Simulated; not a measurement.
**GaAs+ (quartet): trial inputs and their diagnosis at distance Ga1–As2 = 2.128 Å**

2 inputs are run for GaAs+ (quartet) as typed; the log has to tell whether the result can be used and what must change.

Computed with an electronic-structure code, Gaussian basis. Level: the settings change from run to run.

18 further runs of the same task are left out: 1 for a known fault of the program, 15 that didn't finish, 2 set aside as unsound or not needed. Runs told in other sessions of the task aren't counted.

## (1) The system

The geometry derives from a PBE0/def2-TZVP stationary point (not a proven minimum). One bond is set to the value named and the two fragments are kept rigid. No spin-orbit coupling is included. The filled d shell of Ga, As may be among the frozen orbitals whatever the setting's name suggests.

2 atoms, charge 1, spin multiplicity 4.

Atoms are counted from 1 here; the program's logs count them from 0.

Bond lengths: Ga1–As2 2.128 Å.

## (2) Attempt 1

The input, in.yaml:

```yaml
crystal:
  periodic: [false, false, false]
  atoms:
    - {symbol: Ga, position_ang: [0.000000, 0.000000, 0.000000]}
    - {symbol: As, position_ang: [0.000000, 0.000000, 2.128000]}
basis:
  gaussian: {orbitals: cc-pVDZ, fitting: {mean_field: def2-universal-jkfit}}
total_charge: 1
magnetization: {spin_polarized: false, initial_magnetization: 3}
correlation: {method: sc_nevpt2, electrons: valence, active_space: {window: {electrons: 3, orbitals: 4}}}
scf: {lower_state_search: light}
output: {forces: true}
```

The run is started by

```bash
$ dft run in.yaml --threads 1 --pin off --events-out ev --progress --plain --max-ram 2393MiB
```

Output:

```text
Functional definition: HF
  name "HF"
  cite "Fock, Z. Phys. 61, 126 (1930) doi:10.1007/BF01340294"
  parent pbe
  exchange = exact_x
  correlation = 0
532 factors; integrals over basis functions are off by at most 5.7e-2 eV
mean field evaluation 1: about -113120.1338 eV, gradient 7.5e0 eV
mean field evaluation 2: about -113120.3994 eV, gradient 3.4e0 eV
mean field evaluation 4: about -113120.5031 eV, gradient 4.2e-1 eV
mean field evaluation 8: about -113120.5157 eV, gradient 1.3e-6 eV
mean field -113120.51573962 eV, -4157.1022775915 hartree, gradient 1.3e-6 eV, S^2 3.750000; 0 other end points of the search recorded, 0 dependent functions left out
reference -113120.51573962 eV, -4157.1022775915 hartree; 33, 30 occupied and 21, 24 virtual orbitals, 532 factors
state -113120.51573962 eV, -4157.1022775915 hartree
state -113120.51573962 eV, -4157.1022775915 hartree; corrected -113124.05175398 eV, -4157.2322237225 hartree
WARN: 1 active orbitals are nearly empty or full. The corrections depend on them more than the energy does, and are more stable in an active space without them
the calculation of the forces begins
Error: an active orbital is full or empty, and SC-NEVPT2 has no forces then: leave it out of the active space
```

Wall time 2.4 s (1 thread of Arm Neoverse V1, shared host).

Diagnosis: The run stopped with an error. It says: «an active orbital is full or empty, and SC-NEVPT2 has no forces then: leave it out of the active space». Cure: drop the forces, or choose an active space whose orbitals are all partly filled.

## (3) Attempt 2

The input, in.yaml:

```yaml
crystal:
  periodic: [false, false, false]
  atoms:
    - {symbol: Ga, position_ang: [0.000000, 0.000000, 0.000000]}
    - {symbol: As, position_ang: [0.000000, 0.000000, 2.128000]}
basis:
  gaussian: {orbitals: cc-pVDZ}
total_charge: 1
magnetization: {spin_polarized: false, initial_magnetization: 3}
correlation: {method: sc_nevpt2, electrons: outside_noble_gas}
```

Same command.

Output:

```text
Error: this correlation method needs an active space: name one as the reference
```

It took 0.03 s on 1 thread of Arm Neoverse V1, shared host.

Diagnosis: The run was refused. This method needs an active space and has none. Cure: add an active_space block.

## (4) How the runs ended

| attempt | level | ended | cause | time |
| --- | --- | --- | --- | --- |
| 1 | NEVPT2(3,4)/cc-pVDZ | stopped by an error | an active orbital is full or empty, and SC-NEVPT2 has no forces then: leave it out of the active space | 2.4 s |
| 2 | 'sc_nevpt2'/cc-pVDZ | refused | this method needs an active space and has none | 0.03 s |

1 stopped by an error, 1 refused.
